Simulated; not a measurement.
# GaP (zinc blende): energy and pressure against volume

The task, for GaP (zinc blende): map energy and pressure against volume.

Method: DFT r2SCAN, scalar-relativistic, plane waves, PAW.

**Measured values to compare with.**

“Stacking defects in GaP nanowires: Electronic structure and optical properties”, 2018, arxiv:1810.01194 quotes, for a bulk crystal of GaP at 10 K: band gap 2.34 eV (indirect).

How close the calculation comes is told below.

### 1 The structure to begin with

The structure is cubic, space group F-43m (No. 216). The conventional cell has a = 5.522 Å, b = 5.522 Å, c = 5.522 Å, α = 90.00°, β = 90.00°, γ = 90.00°. Around Ga (site symmetry -43m) lie 4 P at 2.39 Å. Around P (site symmetry -43m) lie 4 Ga at 2.39 Å.

Structure file:

```
Ga P
1.0
     0.00000    2.76086    2.76086
     2.76086    0.00000    2.76086
     2.76086    2.76086    0.00000
Ga P
1 1
Direct
  0.00000 0.00000 0.00000
  0.25000 0.25000 0.25000
```

### 2 Volume × 1.04

input.yaml

```yaml
crystal:
  lattice:
    - [0.0, 2.7608593754, 2.7608593754]
    - [2.7608593754, 0.0, 2.7608593754]
    - [2.7608593754, 2.7608593754, 0.0]
  atoms:
    - { symbol: Ga, position: [0.0, 0.0, 0.0] }
    - { symbol: P, position: [0.25, 0.25, 0.25] }
scf:
  occupations: { method: fixed }
output:
  forces: true
  stress: true
  eigenvalues: true
  write_density: true
  write_potential: true
  elf: true
  volumetric_format: npy
hamiltonian:
  xc: r2scan
basis:
  ecutwfc: 500
kpoints:
  mp_grid: { grid: [10, 10, 10] }
```

Launch:

```console
dft run input.yaml --threads 2 --pin off --max-ram 6144MiB --backend cpu --events-out ev --progress --plain --runs-dir out
```

Standard output (excerpt; [...] marks lines left out):

```text
Warning: RAYON_NUM_THREADS=2 ignored (pool sized by the plan → 2); use --threads N
[...]
Pseudopotentials: kind: paw
Pseudopotential: Ga, paw, valence charge 13, recommended cutoff 500 eV (meta_gga), Ga.paw
Pseudopotential: P, paw, valence charge 5, recommended cutoff 500 eV (meta_gga), P.paw
Functional definition: r2SCAN
[...]
Crystal: 2 atoms, lattice volume = 42.088 Å³
Basis set: ecut = 500 eV, 1067 PW (Γ), exchange–correlation on 120×120×120 points (64 copies of the dense FFT grid, shifted against one another)
Bands: 13, of which v1, the nominal top of the filled ones, is band 9 counted from 1 (8 counted from 0)
Symmetry: 24 space group operations
Space group: F-43m (ITA 216), of the structure as read, at distance tolerance 3.5e-5 Å
k-points: 47 of 1000 (time reversal used)
[...]
SCF iter   1: F=—  HF=-4550.461575 eV  |F-HF|=—  |Δ(HF+E_count)|=         —  Δρ=8.67e-3  dr2=1.87e-2  dr2_τ=6.26e-3  ethr=1.77e-3  ⟨swp⟩=4.9  Hψ=3219  notcnv=0  defer=82
[...]
SCF iter   6: F=-4550.468566 eV  HF=-4550.468566 eV  |F-HF|=3.86e-8  |Δ(HF+E_count)|=   3.16e-7  Δρ=9.40e-6  dr2=3.75e-8  dr2_τ=3.08e-9  ethr=5.56e-10  ⟨swp⟩=11.6  Hψ=5723  notcnv=0
[...]
SCF converged after 6 iterations
Free energy (F): -4550.468566 eV
[...]
E sigma→0 (E₀):  -4550.468566 eV
Fermi energy:    6.414377 eV
[...]
--- Forces (eV/Å), atoms counted from 1 ---
  atom   1  Ga     0.00000000    -0.00000000     0.00000000
  atom   2  P     -0.00000000    -0.00000000    -0.00000000
[...]
--- Stress (GPa, compression-positive) ---
       -3.100133       0.000000      -0.000000
       -0.000000      -3.100133       0.000000
       -0.000000       0.000000      -3.100133
  P = ⅓ Tr σ = -3.1001 GPa (-31.001 kbar)
--- Band table (eV; the first three rows and the last of 47) ---
  k-point 0: bands = ["-8.5167", "-8.5167", "-8.5167", "-8.4165", "-8.4165", "-6.3158", "6.4144", "6.4144", "6.4144", "8.4378", "10.5963", "10.5963", "10.5963"]
[...]
```

It took 4.6 s on 2 threads of Arm Neoverse V1, shared host; peak memory 0.45 GiB.

The maps below are laid out on this run's own conventional cell (a, b, c = 5.522, 5.522, 5.522 Å).

Density in a lattice plane of the grid's cell (edges 5.52 and 5.52 Å, at 0.000 of the third edge), which holds Ga.

Ten even steps from '0' (0.02 e/Å³) to '9' (52.56 e/Å³):
```
420000000000000000000002
000000000000000000000000
000000000000000000000000
000000000000000000000000
000000000000000000000000
000000000000000000000000
000000000000000000000000
000000000000000000000000
000000000002420000000000
000000000015951000000000
000000000002420000000000
000000000000000000000000
000000000000000000000000
000000000000000000000000
000000000000000000000000
000000000000000000000000
000000000000000000000000
000000000000000000000000
420000000000000000000002
951000000000000000000015
```
Columns run along the first of these edges and rows up along the second, over one cell in 24 and 20 even steps from the bottom left corner. Atoms in the plane (fractional): Ga at (0.00, 0.00), Ga at (0.50, 0.50).

ELF in the same plane.

Ten even steps from ' ' (0.01) to '@' (0.57):
```
    ..--==++==--..              ..--======--..  
..::--==++****==--..          ..--==****++==--::
--====++##@@%%##++--....  ....--++##%%@@##++====
====++##@@@@@@%%##++--::::::--++##%%@@@@@@##++==
--==++##@@@@@@@@@@##++==--==++##@@@@@@@@@@##++==
::::--++##%%@@@@@@##++======++##@@@@@@%%##++--::
  ....--++##%%@@##++====--====++##@@%%##++--....
      ..--==****++==--::..::--==++****==--..    
        ..--======--..      ..--======--..      
        ..::--==----    ##    ----==--::..      
        ..--======--..      ..--==++==--..      
      ..--==****++==--::..::--==++****==--..    
  ....--++##%%@@##++====--====++##@@%%##++--....
::::--++##%%@@@@@@##++======++##@@@@@@%%##++--::
--==++##@@@@@@@@@@##++==--==++##@@@@@@@@@@##++==
====++##@@@@@@%%##++--::::::--++##%%@@@@@@##++==
--====++##@@%%##++--....  ....--++##%%@@##++====
..::--==++****==--..          ..--==****++==--::
    ..--======--..              ..--======--..  
##    ----==--::..              ..::--==----    
```
Columns run along the first of these edges and rows up along the second, over one cell in 24 and 20 even steps from the bottom left corner. Atoms in the plane (fractional): Ga at (0.00, 0.00), Ga at (0.50, 0.50).

Both are smooth fields of the valence electrons: close to the nuclei they are not physical.

Outside the cores ELF peaks at 0.91 on the P–Ga line, 0.9 Å from P.

### 3 Volume × 1.0

input.yaml

```yaml
crystal:
  lattice:
    - [0.0, 2.725, 2.725]
    - [2.725, 0.0, 2.725]
    - [2.725, 2.725, 0.0]
  atoms:
    - { symbol: Ga, position: [0.0, 0.0, 0.0] }
    - { symbol: P, position: [0.25, 0.25, 0.25] }
scf:
  occupations: { method: fixed }
output:
  forces: true
  stress: true
  eigenvalues: true
hamiltonian:
  xc: r2scan
basis:
  ecutwfc: 500
kpoints:
  mp_grid: { grid: [10, 10, 10] }
```

Launch:

```console
dft run input.yaml --threads 2 --pin off --max-ram 6144MiB --backend cpu --events-out ev --progress --plain --runs-dir out
```

Standard output (excerpt; [...] marks lines left out):

```text
Warning: RAYON_NUM_THREADS=2 ignored (pool sized by the plan → 2); use --threads N
[...]
Pseudopotentials: kind: paw
Pseudopotential: Ga, paw, valence charge 13, recommended cutoff 500 eV (meta_gga), Ga.paw
Pseudopotential: P, paw, valence charge 5, recommended cutoff 500 eV (meta_gga), P.paw
Functional definition: r2SCAN
[...]
Crystal: 2 atoms, lattice volume = 40.470 Å³
Basis set: ecut = 500 eV, 965 PW (Γ), exchange–correlation on 120×120×120 points (64 copies of the dense FFT grid, shifted against one another)
Bands: 13, of which v1, the nominal top of the filled ones, is band 9 counted from 1 (8 counted from 0)
Symmetry: 24 space group operations
Space group: F-43m (ITA 216), of the structure as read, at distance tolerance 3.4e-5 Å
k-points: 47 of 1000 (time reversal used)
[...]
SCF iter   1: F=—  HF=-4550.475443 eV  |F-HF|=—  |Δ(HF+E_count)|=         —  Δρ=8.75e-3  dr2=1.86e-2  dr2_τ=7.35e-3  ethr=1.77e-3  ⟨swp⟩=5.0  Hψ=3260  notcnv=0  defer=87
[...]
SCF iter   6: F=-4550.484463 eV  HF=-4550.484463 eV  |F-HF|=7.55e-8  |Δ(HF+E_count)|=   6.60e-7  Δρ=9.87e-6  dr2=3.72e-8  dr2_τ=3.48e-9  ethr=5.56e-10  ⟨swp⟩=7.2  Hψ=4270  notcnv=0
[...]
SCF converged after 6 iterations
Free energy (F): -4550.484463 eV
[...]
E sigma→0 (E₀):  -4550.484463 eV
Fermi energy:    6.902475 eV
[...]
--- Forces (eV/Å), atoms counted from 1 ---
  atom   1  Ga     0.00000000    -0.00000000     0.00000000
  atom   2  P     -0.00000000     0.00000000     0.00000000
[...]
--- Stress (GPa, compression-positive) ---
        0.067025       0.000000      -0.000000
        0.000000       0.067025       0.000000
       -0.000000       0.000000       0.067025
  P = ⅓ Tr σ = 0.0670 GPa (0.670 kbar)
--- Band table (eV; the first three rows and the last of 47) ---
  k-point 0: bands = ["-8.0850", "-8.0850", "-8.0850", "-7.9725", "-7.9725", "-6.1255", "6.9025", "6.9025", "6.9025", "9.2703", "11.0758", "11.0758", "11.0758"]
[...]
```

Wall time 3.6 s (2 threads of Arm Neoverse V1, shared host); peak memory 0.44 GiB.

### 4 Volume × 0.96

Changes to input.yaml since step 3:

```diff
@@ -2,5 +2,5 @@
   lattice:
-    - [0.0, 2.725, 2.725]
-    - [2.725, 0.0, 2.725]
-    - [2.725, 2.725, 0.0]
+    - [0.0, 2.688171161, 2.688171161]
+    - [2.688171161, 0.0, 2.688171161]
+    - [2.688171161, 2.688171161, 0.0]
   atoms:
```

Launch:

```console
dft run input.yaml --threads 2 --pin off --max-ram 6144MiB --backend cpu --events-out ev --progress --plain --runs-dir out
```

Standard output (excerpt; [...] marks lines left out):

```text
Warning: RAYON_NUM_THREADS=2 ignored (pool sized by the plan → 2); use --threads N
[...]
Pseudopotentials: kind: paw
Pseudopotential: Ga, paw, valence charge 13, recommended cutoff 500 eV (meta_gga), Ga.paw
Pseudopotential: P, paw, valence charge 5, recommended cutoff 500 eV (meta_gga), P.paw
Functional definition: r2SCAN
[...]
Crystal: 2 atoms, lattice volume = 38.851 Å³
Basis set: ecut = 500 eV, 965 PW (Γ), exchange–correlation on 120×120×120 points (64 copies of the dense FFT grid, shifted against one another)
Bands: 13, of which v1, the nominal top of the filled ones, is band 9 counted from 1 (8 counted from 0)
Symmetry: 24 space group operations
Space group: F-43m (ITA 216), of the structure as read, at distance tolerance 3.4e-5 Å
k-points: 47 of 1000 (time reversal used)
[...]
SCF iter   1: F=—  HF=-4550.453307 eV  |F-HF|=—  |Δ(HF+E_count)|=         —  Δρ=8.79e-3  dr2=1.84e-2  dr2_τ=8.70e-3  ethr=1.77e-3  ⟨swp⟩=5.1  Hψ=3272  notcnv=0  defer=87
[...]
SCF iter   6: F=-4550.464643 eV  HF=-4550.464643 eV  |F-HF|=1.05e-7  |Δ(HF+E_count)|=   1.03e-6  Δρ=1.13e-5  dr2=4.83e-8  dr2_τ=4.25e-9  ethr=5.56e-10  ⟨swp⟩=7.3  Hψ=4281  notcnv=0
[...]
SCF converged after 6 iterations
Free energy (F): -4550.464643 eV
[...]
E sigma→0 (E₀):  -4550.464643 eV
Fermi energy:    7.433285 eV
[...]
--- Forces (eV/Å), atoms counted from 1 ---
  atom   1  Ga     0.00000000    -0.00000000     0.00000000
  atom   2  P     -0.00000000     0.00000000     0.00000000
[...]
--- Stress (GPa, compression-positive) ---
        3.997309       0.000000      -0.000000
       -0.000000       3.997309       0.000000
       -0.000000       0.000000       3.997309
  P = ⅓ Tr σ = 3.9973 GPa (39.973 kbar)
--- Band table (eV; the first three rows and the last of 47) ---
  k-point 0: bands = ["-7.6267", "-7.6267", "-7.6267", "-7.4999", "-7.4999", "-5.9207", "7.4333", "7.4333", "7.4333", "10.1655", "11.5908", "11.5908", "11.5908"]
[...]
```

Run time: 3.1 s. Hardware: 2 threads of Arm Neoverse V1, shared host; peak memory 0.44 GiB.

(Part 1 of 2 ends here.)
